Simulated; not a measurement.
# CH8GeInN: single points with varied inputs, part 2 of 2

Gaussian basis; the settings change from run to run.

**7. rPW86-PBE/def2-TZVPD**

Set apart from the defaults: charge +1, multiplicity 2, relativity set to none.

File in.yaml:

```yaml
crystal:
  periodic: [false, false, false]
  atoms:
    - {symbol: C, position_ang: [-1.704530, 0.900823, 1.176367]}
    - {symbol: In, position_ang: [-0.026372, -0.055913, 0.234184]}
    - {symbol: N, position_ang: [1.052046, -1.253799, 1.443392]}
    - {symbol: Ge, position_ang: [0.850427, 0.070905, -2.203623]}
    - {symbol: H, position_ang: [-1.611915, 1.985418, 1.100788]}
    - {symbol: H, position_ang: [-1.756335, 0.620559, 2.228945]}
    - {symbol: H, position_ang: [-2.631869, 0.604484, 0.683421]}
    - {symbol: H, position_ang: [0.848236, -1.412942, 2.416407]}
    - {symbol: H, position_ang: [1.864338, -1.772319, 1.153460]}
    - {symbol: H, position_ang: [2.086835, -0.821191, -2.426729]}
    - {symbol: H, position_ang: [-0.222052, -0.374982, -3.217475]}
    - {symbol: H, position_ang: [1.251201, 1.508946, -2.589128]}
basis:
  gaussian: {orbitals: def2-TZVPD}
total_charge: 1
magnetization: {spin_polarized: true, initial_magnetization: 1}
hamiltonian: {xc: {name: rPW86-PBE}, pseudopotentials: {relativity: none}}
output: {forces: true}
```

On the command line:

```console
$ dft run in.yaml --threads 2 --pin off --events-out ev --progress --plain --max-ram 22528MiB --backend cpu
```

The log of the run (excerpt; [...] marks lines left out):

```text
Functional definition: rPW86-PBE
  name "rPW86-PBE"
  cite "Murray, Lee & Langreth, J. Chem. Theory Comput. 5, 2754 (2009) doi:10.1021/ct900365q"
  cite "Perdew, Burke & Ernzerhof, Phys. Rev. Lett. 77, 3865 (1996) doi:10.1103/PhysRevLett.77.3865"
  parent pbe
[...]
1565 factors; their error is unknown
[...]
mean field -64376.31449902 eV, -2365.7859220056 hartree, gradient 2.1e-5 eV, S^2 0.755513; 6 other end points of the search recorded, 0 dependent functions left out
[...]
reference -64376.31464349 eV, -2365.7859273151 hartree; 37, 36 occupied and 219, 220 virtual orbitals, 1565 factors
Total energy: -64376.31464349 eV, -2365.7859273151 hartree
Atom 0 at    -1.704530     0.900823     1.176367 Å, force    -1.151869     0.431697     0.283925 eV/Å
Atom 1 at    -0.026372    -0.055913     0.234184 Å, force    -0.644206     0.741536    -0.446096 eV/Å
Atom 2 at     1.052046    -1.253799     1.443392 Å, force     0.400930    -0.716503     0.432864 eV/Å
Atom 3 at     0.850427     0.070905    -2.203623 Å, force     0.584808     0.390672    -1.510111 eV/Å
Atom 4 at    -1.611915     1.985418     1.100788 Å, force     0.295006     0.083179    -0.210609 eV/Å
Atom 5 at    -1.756335     0.620559     2.228945 Å, force     0.269552    -0.275713     0.107228 eV/Å
Atom 6 at    -2.631869     0.604484     0.683421 Å, force     0.005817    -0.112347    -0.132977 eV/Å
Atom 7 at     0.848236    -1.412942     2.416407 Å, force     0.205215     0.179808     0.699813 eV/Å
Atom 8 at     1.864338    -1.772319     1.153460 Å, force     0.340718    -0.562180    -0.121124 eV/Å
Atom 9 at     2.086835    -0.821191    -2.426729 Å, force     0.098137    -0.196143     0.376160 eV/Å
Atom 10 at    -0.222052    -0.374982    -3.217475 Å, force    -0.344806    -0.101837     0.256112 eV/Å
Atom 11 at     1.251201     1.508946    -2.589128 Å, force    -0.059301     0.137833     0.264814 eV/Å
Dipole moment:    -0.044266    -0.185625     0.611000 e Å
```

Run time: 71 s. Hardware: 2 threads of AMD EPYC 7R13, shared host; peak memory 0.82 GiB.

Largest force 1.666 eV/Å, ⟨S²⟩ 0.756.

**8. r2SCAN/def2-TZVPP**

This run has unrestricted orbitals, a point charge of 2.00 e beside it, D4 dispersion, relativity set to none, high accuracy.

Edit in.yaml of step 7 so:

```diff
@@ -16,6 +16,5 @@
 basis:
-  gaussian: {orbitals: def2-TZVPD}
-total_charge: 1
-magnetization: {spin_polarized: true, initial_magnetization: 1}
-hamiltonian: {xc: {name: rPW86-PBE}, pseudopotentials: {relativity: none}}
-output: {forces: true}
+  gaussian: {orbitals: def2-TZVPP, point_charges: [{charge: 2.00, position_ang: [6.667, 0.354, -0.498]}]}
+magnetization: {spin_polarized: true, initial_magnetization: 0}
+hamiltonian: {xc: {name: r2SCAN}, dispersion: d4, pseudopotentials: {relativity: none}}
+accuracy: high
```

On the command line:

```console
$ dft run in.yaml --threads 2 --pin off --events-out ev --progress --plain --max-ram 22528MiB --backend cuda --devices 0, --max-vram 18GiB
```

The log of the run:

```text
Functional definition: r2SCAN
  name "r2SCAN"
  cite "Furness, Kaplan, Ning, Perdew & Sun, J. Phys. Chem. Lett. 11, 8208 (2020) doi:10.1021/acs.jpclett.0c02405"
  cite "Furness, Kaplan, Ning, Perdew & Sun, J. Phys. Chem. Lett. 11, 9248 (2020) doi:10.1021/acs.jpclett.0c03077"
  parent r2scan
  parameter k0 = 0.174
  parameter k1 = 0.065
  parameter a1 = 4.9479
  exchange = r2scan_x(k0 = k0, k1 = k1, a1 = a1)
  correlation = r2scan_c
4955 factors; integrals over basis functions are off by at most 1.1e-7 eV
mean field evaluation 1: about -64333.3037 eV, gradient 6.6e1 eV
mean field evaluation 2: about -64259.6130 eV, gradient 1.2e2 eV
mean field evaluation 4: about -64350.7202 eV, gradient 1.3e1 eV
mean field evaluation 8: about -64351.5085 eV, gradient 5.9e-1 eV
mean field evaluation 16: about -64351.5130 eV, gradient 9.6e-5 eV
mean field -64351.51304439 eV, -2364.8744853592 hartree, gradient 4.3e-8 eV, S^2 0.000000; 0 other end points of the search recorded, 0 dependent functions left out
reference -64351.51305258 eV, -2364.8744856603 hartree; 37, 37 occupied and 235, 235 virtual orbitals, 4955 factors
Total energy: -64351.56792782 eV, -2364.8765022881 hartree
```

Run time: 13 s. Hardware: 1 × H100 (card shared with other runs) with 2 threads of AMD EPYC 7R13, shared host; peak host memory 1.6 GiB.

⟨S²⟩ 0.000.

**9. BLYP/def2-mTZVPP**

Options: D3(BJ) with three-body dispersion, relativity set to none.

Edit in.yaml of step 8 so:

```diff
@@ -16,5 +16,3 @@
 basis:
-  gaussian: {orbitals: def2-TZVPP, point_charges: [{charge: 2.00, position_ang: [6.667, 0.354, -0.498]}]}
-magnetization: {spin_polarized: true, initial_magnetization: 0}
-hamiltonian: {xc: {name: r2SCAN}, dispersion: d4, pseudopotentials: {relativity: none}}
-accuracy: high
+  gaussian: {orbitals: def2-mTZVPP}
+hamiltonian: {xc: {name: BLYP}, dispersion: d3bjatm, pseudopotentials: {relativity: none}}
```

On the command line:

```console
$ dft run in.yaml --threads 2 --pin off --events-out ev --progress --plain --max-ram 22528MiB --backend cpu
```

The log of the run:

```text
Functional definition: BLYP
  name "BLYP"
  cite "Becke, Phys. Rev. A 38, 3098 (1988) doi:10.1103/PhysRevA.38.3098"
  cite "Lee, Yang & Parr, Phys. Rev. B 37, 785 (1988) doi:10.1103/PhysRevB.37.785"
  parameter beta = 0.0042
  parameter a = 0.04918
  parameter b = 0.132
  parameter c = 0.2533
  parameter d = 0.349
  exchange = b88_x(beta = beta)
  correlation = lyp_c(a = a, b = b, c = c, d = d)
1509 factors; their error is unknown
mean field evaluation 1: about -64328.1026 eV, gradient 1.0e2 eV
mean field evaluation 2: about -64232.5307 eV, gradient 1.8e2 eV
mean field evaluation 4: about -64347.8819 eV, gradient 2.8e1 eV
mean field evaluation 8: about -64349.6384 eV, gradient 1.4e-1 eV
mean field evaluation 16: about -64349.6165 eV, gradient 2.8e-4 eV
mean field -64349.61646456 eV, -2364.8047873358 hartree, gradient 1.5e-5 eV, S^2 0.000000; 0 other end points of the search recorded, 0 dependent functions left out
reference -64349.61690909 eV, -2364.8048036721 hartree; 37, 37 occupied and 118, 118 virtual orbitals, 1509 factors
Total energy: -64350.11171701 eV, -2364.8229875277 hartree
```

Wall time 3 s (2 threads of AMD EPYC 7R13, shared host).

**10. B3LYP5/def2-mTZVP**

Edit in.yaml of step 9 so:

```diff
@@ -16,3 +16,4 @@
 basis:
-  gaussian: {orbitals: def2-mTZVPP}
-hamiltonian: {xc: {name: BLYP}, dispersion: d3bjatm, pseudopotentials: {relativity: none}}
+  gaussian: {orbitals: def2-mTZVP}
+hamiltonian: {xc: {name: B3LYP5}}
+output: {forces: true}
```

The command is unchanged.

The log of the run (excerpt; [...] marks lines left out):

```text
Functional definition: B3LYP5
  name "B3LYP5"
  cite "Stephens, Devlin, Chabalowski & Frisch, J. Phys. Chem. 98, 11623 (1994) doi:10.1021/j100096a001"
  cite "Becke, Phys. Rev. A 38, 3098 (1988) doi:10.1103/PhysRevA.38.3098"
  cite "Lee, Yang & Parr, Phys. Rev. B 37, 785 (1988) doi:10.1103/PhysRevB.37.785"
  cite "Vosko, Wilk & Nusair, Can. J. Phys. 58, 1200 (1980) doi:10.1139/p80-159"
[...]
1395 factors; integrals over basis functions are off by at most 1.1e-3 eV
[...]
mean field -64346.14993439 eV, -2364.6773947018 hartree, gradient 3.7e-5 eV, S^2 0.000000; 0 other end points of the search recorded, 0 dependent functions left out
[...]
reference -64346.15026679 eV, -2364.6774069174 hartree; 37, 37 occupied and 97, 97 virtual orbitals, 1395 factors
Total energy: -64346.15026679 eV, -2364.6774069174 hartree
[...]
Atom 2 at     1.052046    -1.253799     1.443392 Å, force     0.151415    -0.162128     0.151342 eV/Å
Atom 3 at     0.850427     0.070905    -2.203623 Å, force     0.034445     0.005146    -0.097292 eV/Å
Atom 4 at    -1.611915     1.985418     1.100788 Å, force    -0.045196    -0.012331     0.031682 eV/Å
Atom 5 at    -1.756335     0.620559     2.228945 Å, force    -0.037671     0.032519    -0.014403 eV/Å
Atom 6 at    -2.631869     0.604484     0.683421 Å, force    -0.013088     0.032268     0.044683 eV/Å
Atom 7 at     0.848236    -1.412942     2.416407 Å, force    -0.012390    -0.058277     0.209817 eV/Å
Atom 8 at     1.864338    -1.772319     1.153460 Å, force     0.173813    -0.124824    -0.018728 eV/Å
Atom 9 at     2.086835    -0.821191    -2.426729 Å, force     0.063717    -0.038655    -0.033083 eV/Å
Atom 10 at    -0.222052    -0.374982    -3.217475 Å, force    -0.038507    -0.018862    -0.067936 eV/Å
Atom 11 at     1.251201     1.508946    -2.589128 Å, force     0.025669     0.063866    -0.039210 eV/Å
Dipole moment:    -0.078182    -0.008753     0.207147 e Å
```

Wall time 5.5 s (2 threads of AMD EPYC 7R13, shared host).

Largest force 0.325 eV/Å, dipole 1.06 D.

**11. All runs side by side**

```
               level  charge  multiplicity               geometry  functions  energy (eV)   time
 r2SCANh/def2-mTZVPP       1             2                relaxed        155   -64341.535   86 s
   wB97X-V/def2-SVPD       0             1                relaxed        174   -64334.416   17 s
   revPBE/def2-TZVPD       1             2                relaxed        256   -64339.161   36 s
     SVWN5/def2-TZVP       0             1                relaxed        208   -64233.356  2.2 s
   BLYP/x2c-TZVPPall       0             1                relaxed        282  -219810.091    3 s
rPW86-PBE/def2-TZVPD       1             2                relaxed        256   -64376.315   71 s
   r2SCAN/def2-TZVPP       0             1  relaxed, point charge        272   -64351.568   13 s
    BLYP/def2-mTZVPP       0             1                relaxed        155   -64350.112    3 s
   B3LYP5/def2-mTZVP       0             1                relaxed        134   -64346.150  5.5 s
```

**12. Results**

The summary covers parts 1 to 2.

| quantity | value |
| --- | --- |
| runs | 9 |
| quickest | SVWN5/def2-TZVP, 2.2 s |
| slowest | r2SCANh/def2-mTZVPP, 86 s |
| spread of total energies, same state and geometry | 155576.7 eV |
| dipole, same state and geometry | 0.83 to 1.20 D |

r2SCANh/def2-mTZVPP took 39 times as long as SVWN5/def2-TZVP. The jobs differ in tasks and options as well as level. Total energies at one charge and spin differ by 155577 eV between levels, so only differences within one level mean anything. Some of these runs are scalar-relativistic and others not, which shifts the totals of all-electron atoms past neon by eV; core potentials, where a basis has them, take the core out of the total altogether. At the PBE0-D4/def2-TZVP geometry and in the same state, runs without warnings or point charges leave forces up to 0.53 eV/Å (SVWN5/def2-TZVP). At that geometry and state the dipole changes by 45 % between the lowest and highest value.
